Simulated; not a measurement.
# SrPb2N2: single points about a listed cell

A set of self-consistent runs on SrPb2N2 under moves of single atoms, further strains and shifts, swapped elements, to map its energy surface near the listed cell.

Program: an electronic-structure code. Level of theory: DFT PBE, scalar-relativistic, plane waves, PAW. These are calculated values, not measurements.

## Step 1: Starting point

It takes space group P-3m1 (No. 164, trigonal). Conventional cell: a = 3.582 Å, b = 3.582 Å, c = 9.485 Å, α = 90.00°, β = 90.00°, γ = 120.00°. Sr (site symmetry -3m) is surrounded by 6 N at 2.64 Å. Pb (site symmetry 3m) is surrounded by 3 N at 2.43 Å. Around N (site symmetry 3m) lie 3 Pb at 2.43 Å and 3 Sr at 2.64 Å.

Structure file:

```
CELL_PARAMETERS angstrom
3.58243 0.00000 0.00000
-1.79121 3.10247 0.00000
0.00000 0.00000 9.48496
ATOMIC_POSITIONS crystal
Sr 0.00000 0.00000 0.50000
Pb 0.66667 0.33333 0.19386
Pb 0.33333 0.66667 0.80614
N 0.66667 0.33333 0.67233
N 0.33333 0.66667 0.32767
```

The structure comes from the Materials Project (structure only).

## Step 2: A single atom displaced

Against the listed cell: atom 5 (N) moved by 0.38 Å.

File input.yaml:

```yaml
crystal:
  lattice:
    - [3.5824279516, 0.0, 0.0]
    - [-1.7912139758, 3.1024736133, 0.0]
    - [0.0, 0.0, 9.4849625017]
  atoms:
    - { symbol: Sr, position: [0.0, 0.0, 0.5] }
    - { symbol: Pb, position: [0.6666666667, 0.3333333333, 0.19386487] }
    - { symbol: Pb, position: [0.3333333333, 0.6666666667, 0.80613513] }
    - { symbol: "N", position: [0.6666666667, 0.3333333333, 0.67232873] }
    - { symbol: "N", position: [0.24817393, 0.6915339209, 0.3394298826] }
basis:
  ecutwfc: 420
kpoints:
  mp_grid: { grid: [12, 12, 4] }
hamiltonian:
  xc: pbe
scf:
  occupations: { method: gaussian, width: 0.05 }
output:
  forces: true
  stress: true
  eigenvalues: true
```

Command:

```console
$ dft run input.yaml --threads 1 --pin off --max-ram 1331MiB --backend cpu --events-out ev --progress --plain --runs-dir out
```

The log of the run, shortened:

```text
Warning: RAYON_NUM_THREADS=1 ignored (pool sized by the plan → 1); use --threads N
[...]
Pseudopotentials: kind: paw
Pseudopotential: Sr, paw, valence charge 10, recommended cutoff 420 eV (normal), Sr.paw
Pseudopotential: Pb, paw, valence charge 14, recommended cutoff 420 eV (normal), Pb.paw
Pseudopotential: N, paw, valence charge 5, recommended cutoff 420 eV (normal), N.paw
Functional definition: PBE
[...]
Crystal: 5 atoms, lattice volume = 105.420 Å³
Basis set: ecut = 420 eV, 2017 PW (Γ), exchange–correlation on 48×48×128 points (8 copies of the dense FFT grid, shifted against one another)
Bands: 29, of which v1, the nominal top of the filled ones, is band 24 counted from 1 (23 counted from 0)
Symmetry: 1 space group operations
Space group: P1 (ITA 1), of the structure as read, at distance tolerance 4.7e-5 Å
k-points: 292 of 576 (time reversal used)
[...]
SCF iter   1: F=—  HF=-28125.194013 eV  |F-HF|=—  |Δ(HF+E_count)|=         —  Δρ=2.45e-3  dr2=3.53e-2  ethr=1.77e-3  ⟨swp⟩=9.0  Hψ=50370  notcnv=0
[...]
SCF iter   8: F=-28125.188346 eV  HF=-28125.188346 eV  |F-HF|=3.78e-8  |Δ(HF+E_count)|=   4.59e-7  Δρ=5.37e-6  dr2=4.01e-8  ethr=2.08e-10  ⟨swp⟩=7.1  Hψ=39733  notcnv=0
[...]
SCF converged after 8 iterations
Free energy (F): -28125.188346 eV
[...]
E sigma→0 (E₀):  -28125.188346 eV
Fermi energy:    9.736954 eV
[...]
--- Forces (eV/Å), atoms counted from 1 ---
  atom   1  Sr    -0.93333846     0.49656717     0.83775109
  atom   2  Pb    -0.62226933    -0.08363075     0.03171835
  atom   3  Pb     0.00160896    -0.00547222     0.10417300
  atom   4  N     -0.17469113     0.04358773     0.03394911
  atom   5  N      1.72868211    -0.45105026    -1.00756189
[...]
--- Stress (GPa, compression-positive) ---
        3.371995      -1.589382      -1.572705
       -1.589382       2.171148       1.498161
       -1.572705       1.498162       2.979655
  P = ⅓ Tr σ = 2.8409 GPa (28.409 kbar)
--- Band table (eV; the first three rows and the last of 292) ---
  k-point 0: bands = ["-24.0911", "-7.2557", "-7.1072", "-7.0802", "-7.0140", "-6.9504", "-6.9063", "-6.8566", "-6.8543", "-6.8528", "-6.6961", "-6.6939", "-5.8711", "-5.8358", "-4.4286", "-3.2889", "1.4130", "2.4667", "7.3327", "7.9986", "8.1817", "8.5735", "8.8260", "9.4858", "9.9881", [...]
[...]
```

Run time: 2.6 min. Hardware: 1 thread of an Arm CPU, shared host; peak memory 0.83 GiB.

## Step 3: Variant: chi_scale 0.0

Edit input.yaml of step 2 so:

```diff
@@ -19,5 +19,6 @@
   occupations: { method: gaussian, width: 0.05 }
+  initial_density: { chi_scale: 0.0 }
 output:
   forces: true
+  eigenvalues: true
   stress: true
-  eigenvalues: true
```

Command:

```console
$ dft run input.yaml --threads 1 --pin off --max-ram 1331MiB --backend cpu --events-out ev --progress --plain --runs-dir out
```

The log of the run, shortened:

```text
Warning: RAYON_NUM_THREADS=1 ignored (pool sized by the plan → 1); use --threads N
[...]
[... 5 set-up lines as earlier in the session ...]
[...]
Crystal: 5 atoms, lattice volume = 105.420 Å³
Basis set: ecut = 420 eV, 2017 PW (Γ), exchange–correlation on 48×48×128 points (8 copies of the dense FFT grid, shifted against one another)
Bands: 29, of which v1, the nominal top of the filled ones, is band 24 counted from 1 (23 counted from 0)
[... 2 set-up lines as earlier in the session ...]
k-points: 292 of 576 (time reversal used)
[...]
SCF iter   1: F=—  HF=-28132.720012 eV  |F-HF|=—  |Δ(HF+E_count)|=         —  Δρ=1.31e-1  dr2=4.13e1  ethr=3.10e-3  ⟨swp⟩=8.8  Hψ=50115  notcnv=0
[...]
SCF iter   9: F=-28125.188346 eV  HF=-28125.188346 eV  |F-HF|=3.38e-9  |Δ(HF+E_count)|=   2.74e-7  Δρ=7.86e-6  dr2=9.65e-8  ethr=2.08e-10  ⟨swp⟩=13.3  Hψ=59171  notcnv=0
[...]
SCF converged after 9 iterations
Free energy (F): -28125.188346 eV
[...]
E sigma→0 (E₀):  -28125.188346 eV
Fermi energy:    9.736895 eV
[...]
--- Forces (eV/Å), atoms counted from 1 ---
  atom   1  Sr    -0.93336848     0.49657978     0.83787273
  atom   2  Pb    -0.62230082    -0.08363775     0.03167778
  atom   3  Pb     0.00160916    -0.00547188     0.10416751
  atom   4  N     -0.17469454     0.04358716     0.03389550
  atom   5  N      1.72872826    -0.45105026    -1.00751420
[...]
--- Stress (GPa, compression-positive) ---
        3.372121      -1.589305      -1.572678
       -1.589305       2.171339       1.498186
       -1.572677       1.498187       2.979602
  P = ⅓ Tr σ = 2.8410 GPa (28.410 kbar)
--- Band table (eV; the first three rows and the last of 292) ---
[...]
```

It took 3.4 min on 1 thread of an Arm CPU, shared host; peak memory 0.82 GiB.

```csv
run,ending,energy change,pressure (GPa),gap (eV),force (eV/Å),cycles,time
step 2,converged,0,2.8,0.50,2.05,8,2.6 min
variant,converged,0.0 meV/atom,2.8,0.50,2.05,9,3.4 min
```

Same state: the changed start leaves the energy within 0.5 meV/atom. Cost: 9 SCF cycles against 8.

## Step 4: Forces of step 2

Sizes of the forces (eV/Å): Sr1 1.35, Pb2 0.63, Pb3 0.10, N4 0.18, N5 2.05.

## Step 5: A change within a subgroup

Against the listed cell: strain xx, yy, zz, yz, xz, xy = +2.6, +4.2, +4.0, +0.3, +0.0, +0.0 %; atoms moved by 0.25 Å root mean square, at most 0.35 Å.

File input.yaml:

```yaml
crystal:
  lattice:
    - [3.6748545927, 0.0, 0.0]
    - [-1.8374272964, 3.2314744661, 0.010703534]
    - [0.0, 0.0327231206, 9.8646455506]
  atoms:
    - { symbol: Sr, position: [-0.0984726885, 0.0, 0.5] }
    - { symbol: Pb, position: [0.7059962366, 0.3012630344, 0.1724637966] }
    - { symbol: Pb, position: [0.4047332022, 0.6987369656, 0.8275362034] }
    - { symbol: "N", position: [0.651773948, 0.3158046463, 0.6710636547] }
    - { symbol: "N", position: [0.3359693017, 0.6841953537, 0.3289363453] }
basis:
  ecutwfc: 420
kpoints:
  mp_grid: { grid: [12, 12, 4] }
hamiltonian:
  xc: pbe
scf:
  occupations: { method: gaussian, width: 0.05 }
output:
  forces: true
  stress: true
  eigenvalues: true
```

Command:

```console
$ dft run input.yaml --threads 1 --pin off --max-ram 1331MiB --backend cpu --events-out ev --progress --plain --runs-dir out
```

The log of the run, shortened:

```text
Warning: RAYON_NUM_THREADS=1 ignored (pool sized by the plan → 1); use --threads N
[...]
[... 5 set-up lines as earlier in the session ...]
[...]
Crystal: 5 atoms, lattice volume = 117.143 Å³
Basis set: ecut = 420 eV, 2303 PW (Γ), exchange–correlation on 50×50×144 points (8 copies of the dense FFT grid, shifted against one another)
Bands: 29, of which v1, the nominal top of the filled ones, is band 24 counted from 1 (23 counted from 0)
Symmetry: 2 space group operations
Space group: C2 (ITA 5), of the structure as read, at distance tolerance 4.9e-5 Å
k-points: 164 of 576 (time reversal used)
[...]
SCF iter   1: F=—  HF=-28124.520582 eV  |F-HF|=—  |Δ(HF+E_count)|=         —  Δρ=2.87e-3  dr2=3.40e-2  ethr=1.77e-3  ⟨swp⟩=8.8  Hψ=25983  notcnv=0
[...]
SCF iter   7: F=-28124.516191 eV  HF=-28124.516191 eV  |F-HF|=9.64e-10  |Δ(HF+E_count)|=   8.51e-8  Δρ=2.59e-6  dr2=1.22e-8  ethr=2.08e-10  ⟨swp⟩=10.1  Hψ=22990  notcnv=0
[...]
SCF converged after 7 iterations
Free energy (F): -28124.516191 eV
[...]
E sigma→0 (E₀):  -28124.516191 eV
Fermi energy:    8.332460 eV
[...]
--- Forces (eV/Å), atoms counted from 1 ---
  atom   1  Sr     0.93119602     0.00000000    -0.00000000
  atom   2  Pb    -0.15179912     0.18331431     2.04695313
  atom   3  Pb    -0.15179912    -0.18331431    -2.04695313
  atom   4  N     -0.31379940     0.35781432     1.34426838
  atom   5  N     -0.31379940    -0.35781432    -1.34426838
[...]
--- Stress (GPa, compression-positive) ---
       -2.502320       0.000000      -0.000000
        0.000000      -6.179436       0.228552
       -0.000000       0.228552     -11.252219
  P = ⅓ Tr σ = -6.6447 GPa (-66.447 kbar)
--- Band table (eV; the first three rows and the last of 164) ---
[...]
```

Wall time 93 s (1 thread of an Arm CPU, shared host); peak memory 0.64 GiB.

## Step 6: A run with other settings

Edit input.yaml of step 5 so:

```diff
@@ -13,2 +13,3 @@
   ecutwfc: 420
+  ecutrho_ratio: 0
 kpoints:
@@ -19,5 +20,6 @@
   occupations: { method: gaussian, width: 0.05 }
+  max_iter: 50
 output:
   forces: true
+  eigenvalues: true
   stress: true
-  eigenvalues: true
```

Command:

```console
$ dft run input.yaml --threads 1 --pin off --max-ram 1331MiB --backend cpu --events-out ev --progress --plain --runs-dir out
```

The log of the run:

```text
Error: invalid value for `basis.ecutrho_ratio`: must be in [1, 1024]; got 0
```

Wall time 0.09 s (1 thread, shared host); peak memory 0.08 GiB.

## Step 7: Reading the log

The run ended at the input check. Its message: «invalid value for `basis.ecutrho_ratio`: must be in [1, 1024]; got 0»

In the input, basis.ecutrho_ratio is 0. The number typed is not permitted for that setting.

What to do: delete basis.ecutrho_ratio (the default then holds).

## Step 8: Substitution of an element, cell strained: N → Bi, first probe

Against the listed cell: Bi takes all sites of N, and lengths are scaled by 1.147 as a first guess of the size; strain xx, yy, zz, yz, xz, xy = -0.9, -0.9, -0.9, +0.0, +0.0, +0.0 %.

File input.yaml:

```yaml
crystal:
  lattice:
    - [4.0696535307, 0.0, 0.0]
    - [-2.0348267653, 3.5244233422, 0.0]
    - [0.0, 0.0, 10.7749581164]
  atoms:
    - { symbol: Sr, position: [0.0, 0.0, 0.5] }
    - { symbol: Pb, position: [0.6666666667, 0.3333333333, 0.19386487] }
    - { symbol: Pb, position: [0.3333333333, 0.6666666667, 0.80613513] }
    - { symbol: Bi, position: [0.6666666667, 0.3333333333, 0.67232873] }
    - { symbol: Bi, position: [0.3333333333, 0.6666666667, 0.32767127] }
basis:
  ecutwfc: 420
kpoints:
  mp_grid: { grid: [6, 6, 2] }
hamiltonian:
  xc: pbe
scf:
  occupations: { method: gaussian, width: 0.1 }
output:
  forces: true
  stress: true
  eigenvalues: true
```

Command:

```console
$ dft run input.yaml --threads 1 --pin off --max-ram 1331MiB --backend cpu --events-out ev --progress --plain --runs-dir out
```

The log of the run, shortened:

```text
Warning: RAYON_NUM_THREADS=1 ignored (pool sized by the plan → 1); use --threads N
[...]
[... 3 set-up lines as earlier in the session ...]
Pseudopotential: Bi, paw, valence charge 15, recommended cutoff 420 eV (normal), Bi.paw
[... 1 set-up line as earlier in the session ...]
[...]
Crystal: 5 atoms, lattice volume = 154.547 Å³
Basis set: ecut = 420 eV, 3025 PW (Γ), exchange–correlation on 60×60×150 points (8 copies of the dense FFT grid, shifted against one another)
Bands: 41, of which v1, the nominal top of the filled ones, is band 34 counted from 1 (33 counted from 0)
Symmetry: 12 space group operations
Space group: P-3m1 (ITA 164), of the structure as read, at distance tolerance 5.4e-5 Å
k-points: 14 of 72
[...]
SCF iter   1: F=—  HF=-52147.744537 eV  |F-HF|=—  |Δ(HF+E_count)|=         —  Δρ=2.35e-3  dr2=1.78e-2  ethr=1.77e-3  ⟨swp⟩=10.6  Hψ=3291  notcnv=0
[...]
SCF iter   8: F=-52147.744754 eV  HF=-52147.744754 eV  |F-HF|=5.31e-8  |Δ(HF+E_count)|=   5.00e-8  Δρ=2.78e-6  dr2=8.00e-8  ethr=1.47e-10  ⟨swp⟩=8.6  Hψ=2915  notcnv=0
[...]
SCF converged after 8 iterations
Free energy (F): -52147.744754 eV
[...]
E sigma→0 (E₀):  -52147.744062 eV
Entropy (-TS):   -0.001384 eV (-0.277 meV/atom)
Fermi energy:    11.550663 eV
[...]
--- Forces (eV/Å), atoms counted from 1 ---
  atom   1  Sr    -0.00000000     0.00000000     0.00000000
  atom   2  Pb    -0.00000000     0.00000000    -3.69453108
  atom   3  Pb     0.00000000    -0.00000000     3.69453108
  atom   4  Bi    -0.00000000     0.00000000    -1.31119090
  atom   5  Bi     0.00000000    -0.00000000     1.31119090
[...]
--- Stress (GPa, compression-positive) ---
       25.546278      -0.000000       0.000000
       -0.000000      25.546278      -0.000000
        0.000000      -0.000000      19.592085
  P = ⅓ Tr σ = 23.5615 GPa (235.615 kbar)
--- Band table (eV; the first three rows and the last of 14) ---
[...]
```

It took 12 s on 1 thread of an Arm CPU, shared host; peak memory 0.43 GiB.

## Step 9: Substitution of an element, cell strained: N → Bi

Edit input.yaml of step 8 so:

```diff
@@ -14,3 +14,3 @@
 kpoints:
-  mp_grid: { grid: [6, 6, 2] }
+  mp_grid: { grid: [12, 12, 4] }
 hamiltonian:
@@ -18,3 +18,3 @@
 scf:
-  occupations: { method: gaussian, width: 0.1 }
+  occupations: { method: gaussian, width: 0.01 }
 output:
@@ -23 +23,5 @@
   eigenvalues: true
+  write_density: true
+  write_potential: true
+  elf: true
+  volumetric_format: npy
```

Command:

```console
$ dft run input.yaml --threads 1 --pin off --max-ram 1331MiB --backend cpu --events-out ev --progress --plain --runs-dir out
```

The log of the run, shortened:

```text
Warning: RAYON_NUM_THREADS=1 ignored (pool sized by the plan → 1); use --threads N
[...]
[... 5 set-up lines as earlier in the session ...]
[...]
Crystal: 5 atoms, lattice volume = 154.547 Å³
Basis set: ecut = 420 eV, 3025 PW (Γ), exchange–correlation on 60×60×150 points (8 copies of the dense FFT grid, shifted against one another)
Bands: 41, of which v1, the nominal top of the filled ones, is band 34 counted from 1 (33 counted from 0)
[... 2 set-up lines as earlier in the session ...]
k-points: 69 of 576
[...]
SCF iter   1: F=—  HF=-52147.762252 eV  |F-HF|=—  |Δ(HF+E_count)|=         —  Δρ=2.37e-3  dr2=1.78e-2  ethr=1.77e-3  ⟨swp⟩=10.4  Hψ=15933  notcnv=0
[...]
SCF iter   8: F=-52147.762233 eV  HF=-52147.762233 eV  |F-HF|=4.66e-8  |Δ(HF+E_count)|=   2.40e-7  Δρ=2.15e-6  dr2=7.07e-8  ethr=1.47e-10  ⟨swp⟩=17.7  Hψ=24044  notcnv=0
[...]
SCF converged after 8 iterations
Free energy (F): -52147.762233 eV
[...]
E sigma→0 (E₀):  -52147.762233 eV
Entropy (-TS):   -0.000000 eV (-0.000 meV/atom)
Fermi energy:    11.500649 eV
[...]
--- Forces (eV/Å), atoms counted from 1 ---
  atom   1  Sr     0.00000000     0.00000000     0.00000000
  atom   2  Pb    -0.00000000     0.00000000    -3.74894410
  atom   3  Pb     0.00000000    -0.00000000     3.74894410
  atom   4  Bi    -0.00000000     0.00000000    -1.33502210
  atom   5  Bi     0.00000000    -0.00000000     1.33502210
[...]
--- Stress (GPa, compression-positive) ---
       25.292178      -0.000000       0.000000
       -0.000000      25.292178      -0.000000
        0.000000      -0.000000      19.941771
  P = ⅓ Tr σ = 23.5087 GPa (235.087 kbar)
--- Band table (eV; the first three rows and the last of 69) ---
[...]
```

It took 72 s on 1 thread of an Arm CPU, shared host; peak memory 0.58 GiB.

Density in a lattice plane of the grid's cell (edges 4.07 and 10.77 Å, at 0.333 of the third edge), which holds Pb and Bi.

Ten even steps from '0' (0.01 e/Å³) to '9' (9.05 e/Å³):
```
0000000000
0000000000
0000000000
0000000000
0000001100
0000026730
0000026740
0000001210
0000000000
0000000000
0000000000
0000000000
0000000000
0000000000
0000012310
0000028940
0000014420
0000000000
0000000000
0000000000
```
Columns run along the first of these edges and rows up along the second, over one cell in 10 and 20 even steps from the bottom left corner. Atoms in the plane (fractional): Pb at (0.67, 0.19), Bi at (0.67, 0.67).

ELF in the same plane.

Ten even steps from ' ' (0.00) to '@' (0.60):
```
::==++--..          
**%%%%##--..      ::
**####**==--::::::--
++++**++++********++
**====++##********##
##====**##++....==##
%%==--####++....==##
++....--%%%%##**##%%
........--%%@@@@@@++
..--==::..--**##==..
..::::..............
++++++++==--::..::==
%%####%%##==--::--**
########**========++
********++++==--++++
++==--==**==    ::**
**::..==##**::..++##
**..  ==%%%%####%%%%
::    ..++%%@@@@@@**
          ..::::..  
```
Columns run along the first of these edges and rows up along the second, over one cell in 10 and 20 even steps from the bottom left corner. Atoms in the plane (fractional): Pb at (0.67, 0.19), Bi at (0.67, 0.67).

Both are smooth fields of the valence electrons: close to the nuclei they are not physical.

Outside the cores ELF peaks at 0.64 beside Bi, off the lines to its neighbours, 1.5 Å from Bi; 0.61 beside Pb, off the lines to its neighbours, 1.5 Å from Pb.

## Step 10: The same system, input altered

Edit input.yaml of step 9 so:

```diff
@@ -18,10 +18,7 @@
 scf:
-  occupations: { method: gaussian, width: 0.01 }
+  occupations: { method: fixed }
+  max_iter: 75
 output:
   forces: true
+  eigenvalues: true
   stress: true
-  eigenvalues: true
-  write_density: true
-  write_potential: true
-  elf: true
-  volumetric_format: npy
```

Command:

```console
$ dft run input.yaml --threads 1 --pin off --max-ram 1331MiB --backend cpu --events-out ev --progress --plain --runs-dir out
```

The log of the run, shortened:

```text
Warning: RAYON_NUM_THREADS=1 ignored (pool sized by the plan → 1); use --threads N
[...]
[... 5 set-up lines as earlier in the session ...]
[...]
Crystal: 5 atoms, lattice volume = 154.547 Å³
Basis set: ecut = 420 eV, 3025 PW (Γ), exchange–correlation on 60×60×150 points (8 copies of the dense FFT grid, shifted against one another)
Bands: 41, of which v1, the nominal top of the filled ones, is band 34 counted from 1 (33 counted from 0)
[... 2 set-up lines as earlier in the session ...]
k-points: 69 of 576
[...]
SCF iter   1: F=—  HF=-52147.760241 eV  |F-HF|=—  |Δ(HF+E_count)|=         —  Δρ=2.32e-3  dr2=1.24e-2  ethr=1.77e-3  ⟨swp⟩=6.3  Hψ=11918  notcnv=0  defer=335
[...]
SCF iter   7: F=-52147.760355 eV  HF=-52147.760355 eV  |F-HF|=1.74e-7  |Δ(HF+E_count)|=   7.96e-7  Δρ=5.53e-6  dr2=7.59e-8  ethr=1.47e-10  ⟨swp⟩=14.7  Hψ=21138  notcnv=0
[...]
SCF converged after 7 iterations
Free energy (F): -52147.760355 eV
[...]
E sigma→0 (E₀):  -52147.760355 eV
Fermi energy:    11.528780 eV
[...]
--- Forces (eV/Å), atoms counted from 1 ---
  atom   1  Sr     0.00000000     0.00000000     0.00000000
  atom   2  Pb    -0.00000000     0.00000000    -3.74956553
  atom   3  Pb     0.00000000    -0.00000000     3.74956553
  atom   4  Bi    -0.00000000     0.00000000    -1.33615373
  atom   5  Bi     0.00000000    -0.00000000     1.33615373
[...]
--- Stress (GPa, compression-positive) ---
       25.292716      -0.000000       0.000000
       -0.000000      25.292716      -0.000000
        0.000000      -0.000000      20.010647
  P = ⅓ Tr σ = 23.5320 GPa (235.320 kbar)
--- Band table (eV; the first three rows and the last of 69) ---
[...]
```

Wall time 64 s (1 thread of an Arm CPU, shared host); peak memory 0.58 GiB.

## Step 11: Checking the result

The program finished normally, with warnings (band overlap at count, metallic iterate). That alone doesn't make the input a sound one.

The suspect setting: scf.occupations.method is fixed; scf.occupations.width is missing. The risk: fixed occupations where they can't hold. No harm here: the energy lies within 1 meV an atom of the sound run's.

To undo it: set scf.occupations.method to gaussian and scf.occupations.width to 0.01.

```csv
run,ending,energy change,pressure (GPa),gap (eV),force (eV/Å),cycles,time
step 9,converged,0,23.5,0.00,3.75,8,72 s
altered,converged,+0.4 meV/atom (σ→0),23.5,0.00,3.75,7,64 s
```

Changing the smearing leaves the energy as it was (+0.4 meV/atom).

## Step 12: Results

| step | case | energy (meV/atom) | pressure (GPa) | largest force (eV/Å) | gap on the mesh (eV) |
| --- | --- | --- | --- | --- | --- |
|  | listed cell, run earlier | 0 | 1.5 | 0.19 | 0.37 |
| 2 | a single atom displaced | +71.0 | 2.8 | 2.05 | 0.50 |
| 5 | a change within a subgroup | +205.4 | -6.6 | 2.06 | 0.45 |
| 9 | substitution of an element, cell strained: N → Bi | n/a | 23.5 | 3.75 | 0.00 |

Energies are counted from the listed cell, with the smearing taken to zero. Other atoms or functionals have another zero of energy (n/a). A gap of 0.00 means none on the mesh at this level.

The listed cell carries 1.5 GPa and forces up to 0.19 eV/Å at this level, so it is not this functional's equilibrium. No comparable point lies below the listed cell. The costliest is step 5, at 205 meV/atom. Among the distorted cells of the listed formula and level the largest force, 2.06 eV/Å, comes in step 5, shared by 2 atoms. Among the distorted cells of the listed formula and level the gap runs from 0.45 eV to 0.50 eV. These runs have no spin-orbit coupling; with Bi, Pb it would split and shift bands.

The gaps are Kohn-Sham values of a semilocal functional, not quasiparticle or optical gaps. Such gaps usually fall short of the measured ones; spin-orbit coupling, left out here, narrows gaps with Bi, Pb, so the two errors partly cancel.
